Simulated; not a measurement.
# Si: Tl on a Si site, part 2 of 4

Aim: make a Tl on a Si site in a supercell of 32 atoms of Si, relax it, in the charges 0, -1, and find its formation energy, moment and surroundings.

DFT PBE, scalar-relativistic, plane waves, PAW. Earlier steps stand in the parts before.

### Step 7. Screening of the host, by linear response

Input file input.yaml:

```yaml
crystal:
  lattice:
    - [0.0, 2.7350468812, 2.7350468812]
    - [2.7350468812, 0.0, 2.7350468812]
    - [2.7350468812, 2.7350468812, 0.0]
  atoms:
    - { symbol: Si, position: [0.75, 0.75, 0.75] }
    - { symbol: Si, position: [0.5, 0.5, 0.5] }
basis:
  ecutwfc: 420
kpoints:
  mp_grid: { grid: [8, 8, 8] }
hamiltonian:
  xc: pbe
scf:
  occupations: { method: fixed }
output: {}
phonons:
  method: dfpt
  dielectric: true
  rigid_motions: translations
```

The run is started by

```sh
> dft run input.yaml --threads 4 --pin off --max-ram 8192MiB --backend cpu --events-out ev --progress --plain --runs-dir out
```

Log:

```text
Warning: RAYON_NUM_THREADS=4 ignored (pool sized by the plan → 4); use --threads N
Engine: dft, x86_64-unknown-linux-gnu
Pseudopotentials: kind: paw
Pseudopotential: Si, paw, valence charge 4, recommended cutoff 420 eV (normal), Si.paw
Functional definition: PBE
  parameter kappa = 0.804
  parameter beta = 0.06672455060314922
  exchange = pbe_x(kappa = kappa, mu = beta*pi^2/3)
  correlation = pbe_c(beta = beta)
Crystal: 2 atoms, lattice volume = 40.919 Å³
Basis set: ecut = 420 eV, 821 PW (Γ), exchange–correlation on 64×64×64 points (8 copies of the dense FFT grid, shifted against one another)
Bands: 8, of which v1, the nominal top of the filled ones, is band 4 counted from 1 (3 counted from 0)
Symmetry: 48 space group operations
k-points: 95 of 512 (irreducible under 4 space group operations, time reversal used)
Non-local potential: Si, projectors of the file, l = 0: 2, l = 1: 2, l = 2: 2
PAW form: soft (Blöchl's): semilocal exchange-correlation on the pseudo side does not see the compensation charge
PAW one-centre angular grid: Si, 110 points (default); XC on 64 Gauss nodes
Initial density: superposition of atomic densities (neutral atoms: chi_scale 0, normalization atom), corrected by the library's trained network
Initial wavefunctions: pseudopotential atomic-orbital guess
Functional: x = pbe(κ = 0.804, μ = 0.2195149727645171), c = pbe(β = 0.06672455060314922)
SCF iter   1: F=—  HF=-1271.616113 eV  |F-HF|=—  |Δ(HF+E_count)|=         —  Δρ=1.24e-3  dr2=3.95e-4  ethr=1.77e-3  ⟨swp⟩=4.3  Hψ=5471  notcnv=0  defer=169
preconditioner: auto → none  [insulator: Δε(μ)=0.647 eV  Ē_g=9.378 eV  n_scr=8 (ndim 8)  ℏωp=16.4 eV  f_vac=0.000  ε∞_Penn≈4.1]
SCF iter   2: F=—  HF=-1271.616449 eV  |F-HF|=—  |Δ(HF+E_count)|=   3.36e-4  Δρ=5.14e-4  dr2=6.09e-5  ethr=4.94e-6  ⟨swp⟩=2.1  Hψ=2020  notcnv=0  defer=181
SCF iter   3: F=—  HF=-1271.616495 eV  |F-HF|=—  |Δ(HF+E_count)|=   4.55e-5  Δρ=9.36e-5  dr2=2.27e-6  ethr=7.62e-7  ⟨swp⟩=2.0  Hψ=1140  notcnv=0  defer=169
SCF iter   4: F=—  HF=-1271.616497 eV  |F-HF|=—  |Δ(HF+E_count)|=   2.68e-6  Δρ=1.22e-5  dr2=4.08e-8  ethr=2.84e-8  ⟨swp⟩=2.0  Hψ=1140  notcnv=0  defer=56
SCF iter   5: F=—  HF=-1271.616497 eV  |F-HF|=—  |Δ(HF+E_count)|=   8.35e-7  Δρ=1.04e-6  dr2=1.68e-10  ethr=5.10e-10  ⟨swp⟩=2.9  Hψ=1163  notcnv=0  defer=26
SCF iter   6: F=-1271.616497 eV  HF=-1271.616497 eV  |F-HF|=2.27e-13  |Δ(HF+E_count)|=  3.78e-10  Δρ=2.65e-8  dr2=2.52e-13  ethr=1.25e-12  ⟨swp⟩=7.6  Hψ=4789  notcnv=0
SCF 1 converged in 6 iterations: F = -1271.616497 eV  dr2 = 2.52e-13
NSCF: frozen V_eff on 34 k-points
DFPT response loops at Γ: preconditioner auto → none (the input reference at scf.mixing.eps_inf says where Resta's filter doesn't serve); β = 0.50; Broyden in place of MSR1
── the response to a field inside a basis, on 8×8×8 k-points: an SCF that follows is theirs, and a resumed run solves both again ──
Bands: 5, of which v1, the nominal top of the filled ones, is band 4 counted from 1 (3 counted from 0)
k-points: 60 of 512 (irreducible under 12 space group operations)
Initial density: handed on by an earlier stage of this run
Initial wavefunctions: pseudopotential atomic-orbital guess (no wavefunctions were taken with the density)
Eigensolver: Dense (60 Hₖ)
SCF iter   1: F=—  HF=-1271.620017 eV  |F-HF|=—  |Δ(HF+E_count)|=         —  Δρ=1.12e-4  dr2=5.61e-6  ethr=1.00e-1
preconditioner: auto → none  [insulator: Δε(μ)=0.852 eV  Ē_g=7.181 eV  n_scr=8 (ndim 8)  ℏωp=16.4 eV  f_vac=0.000  ε∞_Penn≈6.2]
SCF iter   2: F=—  HF=-1271.620017 eV  |F-HF|=—  |Δ(HF+E_count)|=   5.86e-7  Δρ=4.77e-5  dr2=8.75e-7  ethr=7.01e-8
SCF iter   3: F=-1271.620017 eV  HF=-1271.620017 eV  |F-HF|=5.27e-9  |Δ(HF+E_count)|=   5.91e-8  Δρ=4.87e-6  dr2=5.78e-9  ethr=1.09e-8
SCF 1 converged in 3 iterations: F = -1271.620017 eV  dr2 = 5.78e-9
DFPT response loops at Γ: mixed as the last ones told, above
WARN: field response: ε∞ stands inside a basis, on 8×8×8 points; the force constants stand on the 8×8×8 k-mesh, whose period is 11.16 times the interband length at k = (0.0000, 0.0000, 0.0000), direct gap 2.551 eV, under 14: take them and everything formed from them as unconverged, and compare with a denser kpoints.mp_grid
SCF converged after 6 iterations
Free energy (F): -1271.616497 eV
Harris-Foulkes:  -1271.616497 eV  (|F-HF|=2.27e-13)
Internal energy: -1271.616497 eV  (E = F + TS)
E sigma→0 (E₀):  -1271.616497 eV
Fermi energy:    6.005167 eV
--- Per-component energies (eV) ---
  E_band       = 8.031158
  E_kinetic    = 80.156525
  E_local      = -56.161364  (includes V_loc(G=0)·N_el)
  E_nonlocal   = 51.743673
  E_hartree    = 15.187323
  E_xc         = -110.122672
  E_vxc        = -93.154805  (∫ρ·V_xc dr)
  E_paw        = -1025.533991  (= ΣΔE_a)
  E_vpaw       = -4.927527  (= ΣTr[D̂ρ^β])
  E_aug_tail   = 0.000013  (compensation charges beyond the density's cutoff)
  E_ewald      = -226.886004
  E_smearing   = -0.000000  (= −TS)
  E_closure    = 0.000000  (closes the sum)
  Σ components = -1271.616497   (vs F -1271.616497, Δ=0.00e0)
--- Band table (eV; the first three rows and the last of 95) ---
  k-point 0: bands = ["-5.8086", "6.0052", "6.0052", "6.0052", "8.5564", "8.5564", "8.5564", "9.1216"]
  k-point 1: bands = ["-5.6083", "4.4126", "5.7223", "5.7223", "8.4404", "8.9720", "8.9720", "10.5251"]
  k-point 2: bands = ["-5.0242", "2.1175", "5.2593", "5.2593", "7.9566", "9.4903", "9.4903", "12.7442"]
  k-point 94: bands = ["-1.5884", "-1.5884", "2.2449", "2.2449", "10.2743", "10.2743", "10.9285", "10.9285"]
--- Phonons (Γ-DFPT): 1 representative perturbation + reference, on 95 of 512 k-points (Σ response iterations 3) ---
  k mesh reduced under 4 symmetry operations, with k and −k counted as one. Each operation leaves every solved perturbation unchanged. A smaller set is not considered because the run solves the response to a homogeneous field
  ASR residual: 1.069e-6 → 0.000e0 eV/Å²; symmetrization residual: 2.019e-14 eV/Å²
  ASR residual per site (eV/Å²): 1.07e-6 1.07e-6
  Γ frequencies (cm⁻¹): 0.00 0.00 0.00 502.96 502.96 502.96
  ε∞ (high-frequency dielectric tensor):
       12.982324     0.000000     0.000000
        0.000000    12.982324     0.000000
        0.000000     0.000000    12.982324
  ε⁰ (static dielectric tensor: ions relaxed, cell fixed):
       12.982324     0.000000     0.000000
        0.000000    12.982324     0.000000
        0.000000     0.000000    12.982324
  ε⁰ − ε∞ (ionic part):
        0.000000    -0.000000     0.000000
       -0.000000     0.000000    -0.000000
        0.000000    -0.000000     0.000000
  softest optical mode at Γ: 502.96 cm⁻¹; the repairs (sum rule, projections) moved no ω² at Γ by more than (0.10 cm⁻¹)²
  Born effective charges Z* (e; rows j = field, columns β = displacement):
    site 0:
        -0.00000   -0.00000   -0.00000
        -0.00000    0.00000    0.00000
         0.00000    0.00000   -0.00000
    site 1:
         0.00000    0.00000    0.00000
         0.00000   -0.00000   -0.00000
        -0.00000   -0.00000    0.00000
  Z* charge neutrality: 8.703e-4 e pre-enforcement
  solved inside a basis spanned on kpoints, on 8×8×8 k-points, its susceptibility summed on 12×12×12: ε∞ is read to err by 4.4e-2, Z* by 4.7e-3 e (field_mesh: kpoints solves on kpoints)
  optical modes at Γ without the LO–TO term, one row a degenerate level:
      ω (cm⁻¹)  modes    IR ((D/Å)²/amu)
        502.96      3             0.0000
  optical modes at Γ + LO–TO along q̂ = [1.0000, 0.0000, 0.0000]:
      ω (cm⁻¹)  modes    IR ((D/Å)²/amu)
        502.96      3             0.0000
  optical modes at Γ + LO–TO along q̂ = [0.0000, 1.0000, 0.0000]:
      ω (cm⁻¹)  modes    IR ((D/Å)²/amu)
        502.96      3             0.0000
  optical modes at Γ + LO–TO along q̂ = [0.0000, 0.0000, 1.0000]:
      ω (cm⁻¹)  modes    IR ((D/Å)²/amu)
        502.96      3             0.0000
```

Wall time 7.9 s (4 threads of Intel Xeon at 2.70GHz, shared host); peak memory 0.47 GiB.

The static tensor (mean 12.98) goes into the defect inputs, where it screens the image charges.

### Step 8. The perfect supercell

Input file input.yaml:

```yaml
crystal:
  lattice:
    - [5.4700937624, -5.4700937624, 5.4700937624]
    - [-5.4700937624, 5.4700937624, 5.4700937624]
    - [-5.4700937624, -5.4700937624, -5.4700937624]
  atoms:
    - { symbol: Si, position: [0.25, 0.0, 0.0] }
    - { symbol: Si, position: [0.5, 0.0, 0.75] }
    - { symbol: Si, position: [0.75, 0.0, 0.5] }
    - { symbol: Si, position: [0.0, 0.25, 0.0] }
    - { symbol: Si, position: [0.25, 0.25, 0.75] }
    - { symbol: Si, position: [0.0, 0.0, 0.25] }
    - { symbol: Si, position: [0.75, 0.5, 0.0] }
    - { symbol: Si, position: [0.5, 0.25, 0.5] }
    - { symbol: Si, position: [0.75, 0.25, 0.25] }
    - { symbol: Si, position: [0.0, 0.5, 0.75] }
    - { symbol: Si, position: [0.5, 0.75, 0.0] }
    - { symbol: Si, position: [0.25, 0.5, 0.5] }
    - { symbol: Si, position: [0.75, 0.75, 0.75] }
    - { symbol: Si, position: [0.5, 0.5, 0.25] }
    - { symbol: Si, position: [0.0, 0.75, 0.5] }
    - { symbol: Si, position: [0.25, 0.75, 0.25] }
    - { symbol: Si, position: [0.25, 0.0, 0.25] }
    - { symbol: Si, position: [0.5, 0.0, 0.0] }
    - { symbol: Si, position: [0.75, 0.0, 0.75] }
    - { symbol: Si, position: [0.0, 0.25, 0.25] }
    - { symbol: Si, position: [0.25, 0.25, 0.0] }
    - { symbol: Si, position: [0.0, 0.0, 0.5] }
    - { symbol: Si, position: [0.75, 0.5, 0.25] }
    - { symbol: Si, position: [0.5, 0.25, 0.75] }
    - { symbol: Si, position: [0.75, 0.25, 0.5] }
    - { symbol: Si, position: [0.0, 0.5, 0.0] }
    - { symbol: Si, position: [0.5, 0.75, 0.25] }
    - { symbol: Si, position: [0.25, 0.5, 0.75] }
    - { symbol: Si, position: [0.75, 0.75, 0.0] }
    - { symbol: Si, position: [0.5, 0.5, 0.5] }
    - { symbol: Si, position: [0.0, 0.75, 0.75] }
    - { symbol: Si, position: [0.25, 0.75, 0.5] }
basis:
  ecutwfc: 420
  xc_grid: 2
kpoints:
  mp_grid: { grid: [3, 3, 3], shift: [0.0, 0.0, 0.0] }
hamiltonian:
  xc: pbe
scf:
  occupations: { method: gaussian, width: 0.01 }
output:
  forces: true
  stress: true
  eigenvalues: true
```

The run is started by

```sh
> dft run input.yaml --threads 4 --pin off --max-ram 8192MiB --backend cpu --events-out ev --progress --plain --runs-dir out
```

Log (excerpt; [...] marks lines left out):

```text
Warning: RAYON_NUM_THREADS=4 ignored (pool sized by the plan → 4); use --threads N
[...]
[... 3 set-up lines as earlier in the session ...]
[...]
Crystal: 32 atoms, lattice volume = 654.703 Å³
Basis set: ecut = 420 eV, 12839 PW (Γ), exchange–correlation on 128×128×128 points (8 copies of the dense FFT grid, shifted against one another)
[...]
  atom   4  Si     0.00000000    -0.00000000     0.00000000
  atom   5  Si     0.00000000     0.00000000    -0.00000000
  atom   6  Si    -0.00000000     0.00000000     0.00000000
  atom   7  Si     0.00000000     0.00000000     0.00000000
  atom   8  Si    -0.00000000     0.00000000     0.00000000
[...]
--- Stress (GPa, compression-positive) ---
        0.004360       0.000000       0.000000
        0.000000       0.004360      -0.000000
       -0.000000       0.000000       0.004360
  P = ⅓ Tr σ = 0.0044 GPa (0.044 kbar)
--- Band table (eV) ---
[...]
```

It took 10 s on 4 threads of Intel Xeon at 2.70GHz, shared host; peak memory 1.9 GiB.

The supercell's rows, in vectors of the relaxed cell: -1 3 -1; 3 -1 -1; -1 -1 -1.

### Step 9. The defect cell

The atom at (0.250, 0.000, 0.000) of the supercell is replaced. A small random displacement (spread 0.06 Å) lets the symmetry of the site break. Its neighbours are 4 Si at 2.37 Å.

### Step 10. Charge state 0

Changes to input.yaml since step 8:

```diff
@@ -6,3 +6,3 @@
   atoms:
-    - { symbol: Si, position: [0.25, 0.0, 0.0] }
+    - { symbol: Tl, position: [0.2640264059, 0.0013513493, 0.0006538061], spin: 0.2 }
     - { symbol: Si, position: [0.5, 0.0, 0.75] }
@@ -22,7 +22,7 @@
     - { symbol: Si, position: [0.25, 0.75, 0.25] }
-    - { symbol: Si, position: [0.25, 0.0, 0.25] }
-    - { symbol: Si, position: [0.5, 0.0, 0.0] }
+    - { symbol: Si, position: [0.2550668165, -0.0012644006, 0.2511431617], spin: 0.2 }
+    - { symbol: Si, position: [0.4874525139, 0.0009104833, 0.0051969464], spin: 0.2 }
     - { symbol: Si, position: [0.75, 0.0, 0.75] }
     - { symbol: Si, position: [0.0, 0.25, 0.25] }
-    - { symbol: Si, position: [0.25, 0.25, 0.0] }
+    - { symbol: Si, position: [0.2462335881, 0.2455460967, 0.0006312539], spin: 0.2 }
     - { symbol: Si, position: [0.0, 0.0, 0.5] }
@@ -36,4 +36,12 @@
     - { symbol: Si, position: [0.5, 0.5, 0.5] }
-    - { symbol: Si, position: [0.0, 0.75, 0.75] }
+    - { symbol: Si, position: [0.0058698075, 0.7368410168, 0.7375285695], spin: 0.2 }
     - { symbol: Si, position: [0.25, 0.75, 0.5] }
+  host:
+    lattice:
+      - [0.0, 2.7350468812, 2.7350468812]
+      - [2.7350468812, 0.0, 2.7350468812]
+      - [2.7350468812, 2.7350468812, 0.0]
+    atoms:
+      - { symbol: Si, position: [0.75, 0.75, 0.75] }
+      - { symbol: Si, position: [0.5, 0.5, 0.5] }
 basis:
@@ -49,3 +57,17 @@
   forces: true
-  stress: true
+  stress: false
   eigenvalues: true
+  populations: true
+  charged_corrections:
+    defect_position: [0.25, 0.0, 0.0]
+    epsilon: [[12.9823, 0.0, 0.0], [0.0, 12.9823, 0.0], [0.0, 0.0, 12.9823]]
+  write_density: true
+  write_potential: true
+  elf: true
+  volumetric_format: npy
+magnetization:
+  spin_polarized: true
+relax:
+  adjacent_minimum: "off"
+  f_tol: 0.025
+  max_steps: 45
```

The run is started by

```sh
> dft run input.yaml --threads 4 --pin off --max-ram 8192MiB --backend cpu --events-out ev --progress --plain --runs-dir out
```

Log (excerpt; [...] marks lines left out):

```text
Warning: RAYON_NUM_THREADS=4 ignored (pool sized by the plan → 4); use --threads N
[...]
[... 1 set-up line as earlier in the session ...]
Pseudopotential: Tl, paw, valence charge 13, recommended cutoff 420 eV (normal), Tl.paw
[... 2 set-up lines as earlier in the session ...]
[...]
Crystal: 32 atoms, lattice volume = 654.703 Å³
Basis set: ecut = 420 eV, 12839 PW (Γ), exchange–correlation on 128×128×128 points (8 copies of the dense FFT grid, shifted against one another)
[...]
WARN: the starting moments were not kept: the SCF closed with an absolute magnetisation of 1.1e-3 μB, where they sum to 1 μB in size (5 sites). That is at most 0.1 of that sum. Measured as dr2_m measures the in/out step, that magnetisation stands 2.3e-8 eV from none, at or under the [...]
relax step   4: F+E_penalty+E_count = -31152.25501805 eV  Δ(F+E_penalty+E_count) = -5.957e-6 eV  max|allowed force component| = 4.667e-2 eV/Å  Δτ_max = 0.0000 Å  (9 SCF iters, accepted)
[...]
spin=Collinear: Resta preconditioning applied to the charge; magnetization (m = ρ↑ − ρ↓) channel mixes plain (no charge-response kernel on spin).
SCF iter   2: F=—  HF=-31152.255848 eV  |F-HF|=—  |Δ(HF+E_count)|=   8.39e-5  Δρ=1.12e-4 (↑1.11e-4 ↓1.12e-4)  dr2=2.99e-4  dr2_m=6.55e-7  M=-0.000 μB ∫|m|=0.001 μB  β_m=0.59  ethr=5.37e-7  ⟨swp⟩=1.0  Hψ=3276  notcnv=0  defer=720
```

(Continued in part 3 of 4.)
